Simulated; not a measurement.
# SiO2: phonon spectrum

This session takes SiO2 and sets out to tighten the relaxation for response calculations and test dynamical stability over the zone.

Program: an electronic-structure code. Level of theory: DFT PBE, scalar-relativistic, plane waves, PAW. These are calculated values, not measurements.

3 further runs of the same task are left out: 3 set aside as unsound or not needed.

## Step 1: The structure to begin with

The structure is tetragonal, space group I-42d (No. 122). The conventional cell has a = 5.027 Å, b = 5.027 Å, c = 7.379 Å, α = 90.00°, β = 90.00°, γ = 90.00°. Si (site symmetry -4) is surrounded by 4 O at 1.63 Å. O (site symmetry 2) is surrounded by 2 Si at 1.63 Å.

As a file:

```
CELL_PARAMETERS angstrom
-2.51337 2.51337 3.68939
2.51337 -2.51337 3.68939
2.51337 2.51337 -3.68939
ATOMIC_POSITIONS crystal
Si 0.00000 0.00000 0.00000
Si 0.75000 0.25000 0.50000
O 0.96701 0.62500 0.84201
O 0.37500 0.21701 0.34201
O 0.78299 0.12500 0.15799
O 0.87500 0.03299 0.65799
```

It is the result of an earlier relaxation at this level (volume 15.54 Å³/atom; gap on the mesh: 5.73 eV).

## Step 2: Tight relaxation for the response runs

Response runs need a geometry at rest under their own mesh and occupations; hence this stricter relaxation.

Contents of input.yaml:

```yaml
crystal:
  lattice:
    - [-2.5133693069, 2.5133693069, 3.6893905616]
    - [2.5133693069, -2.5133693069, 3.6893905616]
    - [2.5133693069, 2.5133693069, -3.6893905616]
  atoms:
    - { symbol: Si, position: [0.0, 0.0, 0.0] }
    - { symbol: Si, position: [0.75, 0.25, 0.5] }
    - { symbol: O, position: [0.9670112707, 0.625, 0.8420112707] }
    - { symbol: O, position: [0.375, 0.2170112707, 0.3420112707] }
    - { symbol: O, position: [0.7829887293, 0.125, 0.1579887293] }
    - { symbol: O, position: [0.875, 0.0329887293, 0.6579887293] }
basis:
  ecutwfc: 420
kpoints:
  mp_grid: { grid: [8, 8, 8] }
hamiltonian:
  xc: pbe
scf:
  occupations: { method: fixed }
output:
  forces: true
  stress: true
  eigenvalues: true
relax:
  adjacent_minimum: "off"
  f_tol: 0.001
  max_steps: 60
  cell: { stress_tol: 0.01 }
```

Launch:

```
> dft run input.yaml --threads 4 --pin off --max-ram 12288MiB --backend cpu --events-out ev --progress --plain --runs-dir out
```

Log:

```text
Warning: RAYON_NUM_THREADS=4 ignored (pool sized by the plan → 4); use --threads N
Engine: dft, aarch64-unknown-linux-gnu
Pseudopotentials: kind: paw
Pseudopotential: Si, paw, valence charge 4, recommended cutoff 420 eV (normal), Si.paw
Pseudopotential: O, paw, valence charge 6, recommended cutoff 420 eV (normal), O.paw
Functional definition: PBE
  parameter kappa = 0.804
  parameter beta = 0.06672455060314922
  exchange = pbe_x(kappa = kappa, mu = beta*pi^2/3)
  correlation = pbe_c(beta = beta)
Crystal: 6 atoms, lattice volume = 93.224 Å³
Basis set: ecut = 420 eV, 1849 PW (Γ), exchange–correlation on 72×72×72 points (8 copies of the dense FFT grid, shifted against one another)
Bands: 22, of which v1, the nominal top of the filled ones, is band 16 counted from 1 (15 counted from 0)
Symmetry: 8 space group operations
Space group: I-42d (ITA 122), of the structure as read, at distance tolerance 4.5e-5 Å
k-points: 59 of 512 (time reversal used)
Non-local potential: Si, projectors of the file, l = 0: 2, l = 1: 2, l = 2: 2
Non-local potential: O, projectors of the file, l = 0: 2, l = 1: 2, l = 2: 1
PAW form: soft (Blöchl's): semilocal exchange-correlation on the pseudo side does not see the compensation charge
PAW one-centre angular grid: Si, 110 points (default); XC on 64 Gauss nodes
PAW one-centre angular grid: O, 110 points (default); XC on 64 Gauss nodes
Initial density: superposition of atomic densities (neutral atoms: chi_scale 0, normalization atom), corrected by the library's trained network
Initial wavefunctions: pseudopotential atomic-orbital guess
Functional: x = pbe(κ = 0.804, μ = 0.2195149727645171), c = pbe(β = 0.06672455060314922)
SCF iter   1: F=—  HF=-3548.207340 eV  |F-HF|=—  |Δ(HF+E_count)|=         —  Δρ=8.82e-4  dr2=2.01e-4  ethr=1.77e-3  ⟨swp⟩=4.9  Hψ=6568  notcnv=0  defer=213
preconditioner: auto → none  [insulator: Δε(μ)=5.730 eV  Ē_g=16.434 eV  n_scr=14 (ndim 8)  ℏωp=21.8 eV  f_vac=0.265  ε∞_Penn≈2.8]
SCF iter   2: F=—  HF=-3548.208926 eV  |F-HF|=—  |Δ(HF+E_count)|=   1.59e-3  Δρ=4.61e-4  dr2=6.01e-5  ethr=6.27e-7  ⟨swp⟩=2.4  Hψ=2878  notcnv=0  defer=236
SCF iter   3: F=—  HF=-3548.209429 eV  |F-HF|=—  |Δ(HF+E_count)|=   5.03e-4  Δρ=2.55e-4  dr2=3.56e-5  ethr=1.88e-7  ⟨swp⟩=2.0  Hψ=2270  notcnv=0  defer=236
SCF iter   4: F=—  HF=-3548.209457 eV  |F-HF|=—  |Δ(HF+E_count)|=   2.81e-5  Δρ=3.63e-5  dr2=6.51e-7  ethr=1.11e-7  ⟨swp⟩=2.0  Hψ=1916  notcnv=0  defer=236
iter 5 did not close the SCF: its close was put off for the readings that it lacked (scf_convergence_deferred on its scf_iter line)
SCF iter   5: F=-3548.209458 eV  HF=-3548.209457 eV  |F-HF|=4.64e-8  |Δ(HF+E_count)|=   3.97e-7  Δρ=1.18e-5  dr2=5.00e-8  ethr=2.03e-9  ⟨swp⟩=2.3  Hψ=2042  notcnv=0  defer=236
SCF iter   6: F=-3548.209458 eV  HF=-3548.209458 eV  |F-HF|=9.06e-10  |Δ(HF+E_count)|=   5.78e-8  Δρ=1.03e-6  dr2=3.35e-10  ethr=1.56e-10  ⟨swp⟩=10.2  Hψ=7685  notcnv=0
SCF 1 converged in 6 iterations: F = -3548.209458 eV  dr2 = 3.35e-10
relax step   1: F+E_penalty+E_count = -3548.20945753 eV  Δ(F+E_penalty+E_count) = +0.000e0 eV  max|allowed force component| = 5.145e-4 eV/Å  Δτ_max = 0.0000 Å  P = +0.011 GPa  Ω = 93.224 Å³  (6 SCF iters, dr2 threshold 1.00e-7 eV, accepted)
Crystal: 6 atoms, lattice volume = 93.233 Å³
Initial density: handed on by an earlier stage of this run
Initial wavefunctions: those handed on with the density
iter 1 solved again at ethr=1.09e-9 eV; its pass at ethr=3.10e-3 eV (dr2=3.47e-7 eV) is discarded
SCF iter   1: F=—  HF=-3548.209349 eV  |F-HF|=—  |Δ(HF+E_count)|=         —  Δρ=2.46e-5  dr2=3.87e-7  ethr=1.09e-9  ⟨swp⟩=2.7  Hψ=5998  notcnv=0
preconditioner: auto → none  [insulator: Δε(μ)=5.733 eV  Ē_g=16.433 eV  n_scr=14 (ndim 8)  ℏωp=21.8 eV  f_vac=0.263  ε∞_Penn≈2.8]
SCF iter   2: F=—  HF=-3548.209434 eV  |F-HF|=—  |Δ(HF+E_count)|=   8.47e-5  Δρ=1.28e-5  dr2=6.68e-8  ethr=1.09e-9  ⟨swp⟩=2.0  Hψ=1990  notcnv=0
SCF iter   3: F=—  HF=-3548.209434 eV  |F-HF|=—  |Δ(HF+E_count)|=   2.80e-9  Δρ=5.17e-6  dr2=1.42e-8  ethr=2.09e-10  ⟨swp⟩=2.0  Hψ=1915  notcnv=0
SCF iter   4: F=-3548.209434 eV  HF=-3548.209434 eV  |F-HF|=1.30e-10  |Δ(HF+E_count)|=  8.99e-10  Δρ=8.34e-7  dr2=1.90e-10  ethr=4.81e-12  ⟨swp⟩=6.8  Hψ=7763  notcnv=0
SCF 2 converged in 4 iterations: F = -3548.209434 eV  dr2 = 1.90e-10
relax step   2: F+E_penalty+E_count = -3548.20943417 eV  Δ(F+E_penalty+E_count) = +2.336e-5 eV  max|allowed force component| = 9.411e-4 eV/Å  Δτ_max = 0.0001 Å  P = +0.005 GPa  Ω = 93.233 Å³  energy of the carried Pulay correction = -2.722e-5 eV  (4 SCF iters, dr2 threshold 1.54e-9 eV, accepted)
Crystal: 6 atoms, lattice volume = 93.261 Å³
iter 1 solved again at ethr=1.50e-8 eV; its pass at ethr=3.10e-3 eV (dr2=4.79e-6 eV) is discarded
SCF iter   1: F=—  HF=-3548.209268 eV  |F-HF|=—  |Δ(HF+E_count)|=         —  Δρ=9.39e-5  dr2=5.42e-6  ethr=1.50e-8  ⟨swp⟩=2.3  Hψ=5915  notcnv=0  defer=89
preconditioner: auto → none  [insulator: Δε(μ)=5.733 eV  Ē_g=16.432 eV  n_scr=14 (ndim 8)  ℏωp=21.8 eV  f_vac=0.264  ε∞_Penn≈2.8]
SCF iter   2: F=—  HF=-3548.209353 eV  |F-HF|=—  |Δ(HF+E_count)|=   8.51e-5  Δρ=4.56e-5  dr2=8.18e-7  ethr=1.50e-8  ⟨swp⟩=2.1  Hψ=1811  notcnv=0  defer=89
SCF iter   3: F=—  HF=-3548.209354 eV  |F-HF|=—  |Δ(HF+E_count)|=   9.84e-7  Δρ=1.71e-5  dr2=1.75e-7  ethr=2.56e-9  ⟨swp⟩=2.0  Hψ=1917  notcnv=0  defer=89
SCF iter   4: F=—  HF=-3548.209354 eV  |F-HF|=—  |Δ(HF+E_count)|=   2.95e-8  Δρ=4.67e-6  dr2=6.34e-9  ethr=5.48e-10  ⟨swp⟩=2.0  Hψ=1939  notcnv=0  defer=89
SCF iter   5: F=-3548.209354 eV  HF=-3548.209354 eV  |F-HF|=1.24e-10  |Δ(HF+E_count)|=   2.79e-9  Δρ=6.82e-7  dr2=1.27e-10  ethr=1.67e-12  ⟨swp⟩=7.5  Hψ=7942  notcnv=0
SCF 3 converged in 5 iterations: F = -3548.209354 eV  dr2 = 1.27e-10
relax step   3: F+E_penalty+E_count = -3548.20935425 eV  Δ(F+E_penalty+E_count) = +7.992e-5 eV  max|allowed force component| = 1.126e-3 eV/Å  Δτ_max = 0.0007 Å  P = +0.001 GPa  Ω = 93.261 Å³  energy of the carried Pulay correction = -1.132e-4 eV  (5 SCF iters, dr2 threshold 5.34e-10 eV, accepted)
Crystal: 6 atoms, lattice volume = 93.278 Å³
iter 1 solved again at ethr=4.00e-9 eV; its pass at ethr=3.10e-3 eV (dr2=1.28e-6 eV) is discarded
SCF iter   1: F=—  HF=-3548.209218 eV  |F-HF|=—  |Δ(HF+E_count)|=         —  Δρ=4.49e-5  dr2=1.31e-6  ethr=4.00e-9  ⟨swp⟩=3.2  Hψ=5748  notcnv=0  defer=68
preconditioner: auto → none  [insulator: Δε(μ)=5.732 eV  Ē_g=16.432 eV  n_scr=14 (ndim 8)  ℏωp=21.7 eV  f_vac=0.264  ε∞_Penn≈2.8]
SCF iter   2: F=—  HF=-3548.209303 eV  |F-HF|=—  |Δ(HF+E_count)|=   8.54e-5  Δρ=2.21e-5  dr2=1.74e-7  ethr=4.00e-9  ⟨swp⟩=2.0  Hψ=1836  notcnv=0  defer=68
SCF iter   3: F=—  HF=-3548.209303 eV  |F-HF|=—  |Δ(HF+E_count)|=   1.37e-8  Δρ=8.47e-6  dr2=4.00e-8  ethr=5.44e-10  ⟨swp⟩=2.0  Hψ=1918  notcnv=0  defer=68
SCF iter   4: F=—  HF=-3548.209303 eV  |F-HF|=—  |Δ(HF+E_count)|=   7.57e-9  Δρ=2.46e-6  dr2=1.41e-9  ethr=1.25e-10  ⟨swp⟩=2.0  Hψ=1921  notcnv=0  defer=68
SCF iter   5: F=-3548.209303 eV  HF=-3548.209303 eV  |F-HF|=1.41e-11  |Δ(HF+E_count)|=  2.98e-10  Δρ=2.50e-7  dr2=1.45e-11  ethr=1.00e-12  ⟨swp⟩=6.0  Hψ=7760  notcnv=0
SCF 4 converged in 5 iterations: F = -3548.209303 eV  dr2 = 1.45e-11
relax step   4: F+E_penalty+E_count = -3548.20930301 eV  Δ(F+E_penalty+E_count) = +5.124e-5 eV  max|allowed force component| = 1.155e-3 eV/Å  Δτ_max = 0.0003 Å  P = -0.005 GPa  Ω = 93.278 Å³  energy of the carried Pulay correction = -1.656e-4 eV  (5 SCF iters, dr2 threshold 7.92e-11 eV, accepted)
Crystal: 6 atoms, lattice volume = 93.275 Å³
iter 1 solved again at ethr=2.50e-7 eV; its pass at ethr=3.10e-3 eV (dr2=8.01e-5 eV) is discarded
SCF iter   1: F=—  HF=-3548.209213 eV  |F-HF|=—  |Δ(HF+E_count)|=         —  Δρ=3.57e-4  dr2=8.59e-5  ethr=2.50e-7  ⟨swp⟩=2.1  Hψ=5544  notcnv=0  defer=221
preconditioner: auto → none  [insulator: Δε(μ)=5.738 eV  Ē_g=16.443 eV  n_scr=14 (ndim 8)  ℏωp=21.7 eV  f_vac=0.264  ε∞_Penn≈2.7]
SCF iter   2: F=—  HF=-3548.209270 eV  |F-HF|=—  |Δ(HF+E_count)|=   5.71e-5  Δρ=1.34e-4  dr2=8.79e-6  ethr=2.50e-7  ⟨swp⟩=2.1  Hψ=1869  notcnv=0  defer=88
SCF iter   3: F=—  HF=-3548.209267 eV  |F-HF|=—  |Δ(HF+E_count)|=   2.60e-6  Δρ=6.47e-5  dr2=1.64e-6  ethr=2.75e-8  ⟨swp⟩=2.0  Hψ=1918  notcnv=0  defer=88
SCF iter   4: F=—  HF=-3548.209267 eV  |F-HF|=—  |Δ(HF+E_count)|=   6.75e-7  Δρ=2.14e-5  dr2=9.75e-8  ethr=5.13e-9  ⟨swp⟩=2.0  Hψ=1940  notcnv=0  defer=88
SCF iter   5: F=—  HF=-3548.209267 eV  |F-HF|=—  |Δ(HF+E_count)|=   2.35e-8  Δρ=1.65e-6  dr2=6.25e-10  ethr=3.05e-10  ⟨swp⟩=2.0  Hψ=2117  notcnv=0  defer=88
SCF iter   6: F=-3548.209267 eV  HF=-3548.209267 eV  |F-HF|=1.82e-12  |Δ(HF+E_count)|=  4.28e-10  Δρ=1.45e-7  dr2=6.89e-12  ethr=1.00e-12  ⟨swp⟩=9.9  Hψ=7753  notcnv=0
SCF 5 converged in 6 iterations: F = -3548.209267 eV  dr2 = 6.89e-12
relax step   5: F+E_penalty+E_count = -3548.20926659 eV  Δ(F+E_penalty+E_count) = +3.642e-5 eV  max|allowed force component| = 1.101e-2 eV/Å  Δτ_max = 0.0023 Å  P = +0.154 GPa  Ω = 93.275 Å³  energy of the carried Pulay correction = -1.551e-4 eV  (6 SCF iters, dr2 threshold 8.33e-11 eV, rejected (line search))
Crystal: 6 atoms, lattice volume = 93.301 Å³
iter 1 solved again at ethr=1.78e-7 eV; its pass at ethr=3.10e-3 eV (dr2=5.70e-5 eV) is discarded
SCF iter   1: F=—  HF=-3548.209170 eV  |F-HF|=—  |Δ(HF+E_count)|=         —  Δρ=2.89e-4  dr2=5.89e-5  ethr=1.78e-7  ⟨swp⟩=2.6  Hψ=5630  notcnv=0  defer=136
preconditioner: auto → none  [insulator: Δε(μ)=5.729 eV  Ē_g=16.430 eV  n_scr=14 (ndim 8)  ℏωp=21.7 eV  f_vac=0.265  ε∞_Penn≈2.8]
SCF iter   2: F=—  HF=-3548.209235 eV  |F-HF|=—  |Δ(HF+E_count)|=   6.43e-5  Δρ=1.05e-4  dr2=5.84e-6  ethr=1.78e-7  ⟨swp⟩=2.0  Hψ=1949  notcnv=0  defer=88
SCF iter   3: F=—  HF=-3548.209235 eV  |F-HF|=—  |Δ(HF+E_count)|=   9.00e-8  Δρ=4.80e-5  dr2=7.96e-7  ethr=1.82e-8  ⟨swp⟩=2.1  Hψ=1918  notcnv=0  defer=88
SCF iter   4: F=—  HF=-3548.209234 eV  |F-HF|=—  |Δ(HF+E_count)|=   6.75e-7  Δρ=1.51e-5  dr2=4.57e-8  ethr=2.49e-9  ⟨swp⟩=2.0  Hψ=1927  notcnv=0  defer=88
SCF iter   5: F=—  HF=-3548.209234 eV  |F-HF|=—  |Δ(HF+E_count)|=   1.43e-8  Δρ=7.81e-7  dr2=1.39e-10  ethr=1.43e-10  ⟨swp⟩=2.1  Hψ=2067  notcnv=0  defer=88
SCF iter   6: F=-3548.209234 eV  HF=-3548.209234 eV  |F-HF|=1.82e-12  |Δ(HF+E_count)|=  1.44e-10  Δρ=8.53e-8  dr2=2.21e-12  ethr=1.00e-12  ⟨swp⟩=9.6  Hψ=9066  notcnv=0
SCF 6 converged in 6 iterations: F = -3548.209234 eV  dr2 = 2.21e-12
relax step   6: F+E_penalty+E_count = -3548.20923404 eV  Δ(F+E_penalty+E_count) = +6.898e-5 eV  max|allowed force component| = 6.571e-5 eV/Å  Δτ_max = 0.0007 Å  P = +0.000 GPa  Ω = 93.301 Å³  energy of the carried Pulay correction = -2.359e-4 eV  (6 SCF iters, accepted)
Initial wavefunctions: pseudopotential atomic-orbital guess (no wavefunctions were taken with the density)
iter 1 solved again at ethr=4.26e-8 eV; its pass at ethr=3.10e-3 eV (dr2=1.36e-5 eV) is discarded
SCF iter   1: F=—  HF=-3548.209400 eV  |F-HF|=—  |Δ(HF+E_count)|=         —  Δρ=8.92e-6  dr2=9.71e-9  ethr=4.26e-8  ⟨swp⟩=3.4  Hψ=10357  notcnv=0  defer=236
preconditioner: auto → none  [insulator: Δε(μ)=5.732 eV  Ē_g=16.435 eV  n_scr=14 (ndim 8)  ℏωp=21.7 eV  f_vac=0.264  ε∞_Penn≈2.8]
SCF iter   2: F=—  HF=-3548.209484 eV  |F-HF|=—  |Δ(HF+E_count)|=   8.42e-5  Δρ=4.26e-6  dr2=2.38e-9  ethr=3.04e-11  ⟨swp⟩=3.1  Hψ=2702  notcnv=0  defer=220
SCF iter   3: F=—  HF=-3548.209484 eV  |F-HF|=—  |Δ(HF+E_count)|=   6.56e-9  Δρ=1.35e-6  dr2=4.87e-10  ethr=7.43e-12  ⟨swp⟩=2.0  Hψ=1910  notcnv=0  defer=220
SCF iter   4: F=—  HF=-3548.209484 eV  |F-HF|=—  |Δ(HF+E_count)|=  3.79e-10  Δρ=2.24e-7  dr2=1.98e-11  ethr=1.52e-12  ⟨swp⟩=2.1  Hψ=2145  notcnv=0  defer=220
SCF iter   5: F=-3548.209484 eV  HF=-3548.209484 eV  |F-HF|=2.73e-12  |Δ(HF+E_count)|=  2.73e-12  Δρ=6.96e-8  dr2=1.11e-12  ethr=1.00e-12  ⟨swp⟩=12.7  Hψ=8815  notcnv=0
SCF 7 converged in 5 iterations: F = -3548.209484 eV  dr2 = 1.11e-12
relax step   7: F+E_penalty+E_count = -3548.20948447 eV  Δ(F+E_penalty+E_count) = -2.504e-4 eV  max|allowed force component| = 7.359e-5 eV/Å  Δτ_max = 0.0000 Å  P = +0.005 GPa  Ω = 93.301 Å³  stress off target by 7.31e-3 GPa  SCF on the basis re-selected at this cell (its energy is not comparable with the rows above)  (5 SCF iters)
basis re-selected at this cell: Δ(F+E_penalty+E_count) = -2.504e-4 eV, ΔP = +0.005 GPa vs the last step (what re-selecting the basis moved, of the pressure what is left beyond the Pulay correction that the steps carried, after the strain that the cell walked since its last selection, with what the two solves' SCF thresholds leave and, on support functions, any second-order correction that the steps lacked; it is no measure of the basis error at this ecutwfc). This SCF's stress stands 7.31e-3 GPa from its target on what of the cell is left free (relax.cell.stress_tol is 1.00e-2 GPa) and its largest allowed force component is 7.36e-5 eV/Å (relax.f_tol is 1.00e-3 eV/Å): within both
SCF converged after 5 iterations
Free energy (F): -3548.209484 eV
Harris-Foulkes:  -3548.209484 eV  (|F-HF|=2.73e-12)
Internal energy: -3548.209484 eV  (E = F + TS)
E sigma→0 (E₀):  -3548.209484 eV
Fermi energy:    0.521637 eV
--- Per-component energies (eV) ---
  E_band       = -196.404372
  E_kinetic    = 802.620649
  E_local      = -2384.474160  (includes V_loc(G=0)·N_el)
  E_nonlocal   = 239.668295
  E_hartree    = 885.896349
  E_xc         = -407.734627
  E_vxc        = -473.137974  (∫ρ·V_xc dr)
  E_paw        = -1662.208440  (= ΣΔE_a)
  E_vpaw       = -152.884259  (= ΣTr[D̂ρ^β])
  E_aug_tail   = 0.010380  (compensation charges beyond the density's cutoff)
  E_ewald      = -1021.987931
  E_smearing   = -0.000000  (= −TS)
  E_closure    = -0.000000  (closes the sum)
  Σ components = -3548.209484   (vs F -3548.209484, Δ=0.00e0)
--- Forces (eV/Å), atoms counted from 1 ---
  atom   1  Si     0.00000000    -0.00000000     0.00000000
  atom   2  Si     0.00000000     0.00000000     0.00000000
  atom   3  O     -0.00000000    -0.00007359    -0.00000000
  atom   4  O     -0.00007359     0.00000000     0.00000000
  atom   5  O     -0.00000000     0.00007359     0.00000000
  atom   6  O      0.00007359    -0.00000000     0.00000000
  max |Σ_I F_I| component: 1.73e-17 eV/Å
--- Stress (GPa, compression-positive) ---
        0.007313       0.000000       0.000000
        0.000000       0.007313       0.000000
        0.000000       0.000000       0.000742
  P = ⅓ Tr σ = 0.0051 GPa (0.051 kbar)
--- Band table (eV; the first three rows and the last of 59) ---
  k-point 0: bands = ["-18.5620", "-16.5615", "-16.5615", "-16.5047", "-8.6944", "-4.9469", "-4.9469", "-4.6985", "-1.9380", "-1.5341", "-1.0716", "-1.0716", "-1.0225", "-0.1302", "0.5216", "0.5216", "6.2533", "9.2600", "10.7397", "10.8008", "10.8008", "12.4258"]
  k-point 1: bands = ["-18.5010", "-16.6623", "-16.5646", "-16.5118", "-8.5326", "-5.0862", "-4.8725", "-4.6206", "-1.9768", "-1.4847", "-1.2542", "-1.0812", "-1.0763", "-0.1068", "0.4727", "0.4727", "6.5772", "9.4444", "10.2238", "10.7105", "11.3994", "12.1481"]
  k-point 2: bands = ["-18.3231", "-16.9320", "-16.5711", "-16.5304", "-8.0849", "-5.4492", "-4.6765", "-4.4695", "-2.0821", "-1.6082", "-1.3912", "-1.2460", "-1.0461", "-0.1036", "0.3464", "0.3558", "7.4192", "9.8427", "9.9612", "10.5866", "11.8257", "11.8672"]
  k-point 58: bands = ["-17.6765", "-17.6765", "-16.5913", "-16.5913", "-6.5514", "-6.5514", "-4.3979", "-4.3979", "-1.9101", "-1.9101", "-1.5367", "-1.5367", "-0.9083", "-0.9083", "0.1824", "0.1824", "9.2519", "9.2519", "10.7287", "10.7287", "11.8144", "11.8144"]
--- Relaxed structure (6 steps of the walk, 5 accepted, 1 SCFs on fresh bases) ---
  F+E_penalty+E_count = -3548.20948447 eV   max|allowed force component| = 7.359e-5 eV/Å   (the final SCF, on the basis selected at the relaxed cell)
  cell:  # Å, volume = 93.3006 Å³
    - [-2.5148596362767477, 2.5148596362767477, 3.6880495082740494]
    - [2.5148596362767477, -2.5148596362767477, 3.6880495082740494]
    - [2.5148596362767477, 2.5148596362767477, -3.6880495082740494]
  atoms:
    - { symbol: Si, position: [-8.986958342374789e-22, 2.6960875027125536e-21, 1.7973916684750747e-21] }
    - { symbol: Si, position: [0.7500000000000001, 0.24999999999999994, 0.5000000000000001] }
    - { symbol: O, position: [0.9666561552796538, 0.625, 0.8416561552796538] }
    - { symbol: O, position: [0.3750000000000001, 0.2166561552796537, 0.34165615527965365] }
    - { symbol: O, position: [0.7833438447203462, 0.125, 0.1583438447203463] }
    - { symbol: O, position: [0.8750000000000002, 0.033343844720346405, 0.6583438447203465] }
```

Wall time 21 s (4 threads of Arm Neoverse V2, shared host); peak memory 0.41 GiB.

Relaxation path:

```
step  energy from step 1 (eV/cell)  largest force component (eV/Å)  pressure (GPa)  volume (Å³)
   1                        0.0000                          0.0005            0.01        93.22
   2                        0.0000                          0.0009            0.01        93.23
   3                        0.0001                          0.0011            0.00        93.26
   4                        0.0002                          0.0012           -0.01        93.28
   5                        0.0002                          0.0110            0.15        93.27
   6                        0.0002                          0.0001            0.00        93.30
   7                        0.0000                          0.0001            0.01        93.30
```

Step 1 is the start. Step 7 repeats the geometry before it on a plane-wave basis chosen anew for that cell, so its energy need not be comparable with the rows above. Step 5 was tried and not accepted.

Lengths and angles in the start's conventional setting:

|  | before | after | change |
| --- | --- | --- | --- |
| a (Å) | 5.027 | 5.030 | +0.1 % |
| b (Å) | 5.027 | 5.030 | +0.1 % |
| c (Å) | 7.379 | 7.376 | 0.0 % |
| volume (Å³/atom) | 15.54 | 15.55 | +0.1 % |
| shortest distance (Å) | 1.626 | 1.626 | 0.0 % |
| space group (0.01 Å) | I-42d | I-42d | same |

The run keeps the 8 symmetry operations of the start, so it could not have lowered the symmetry.

(Part 1 of 2 ends here.)
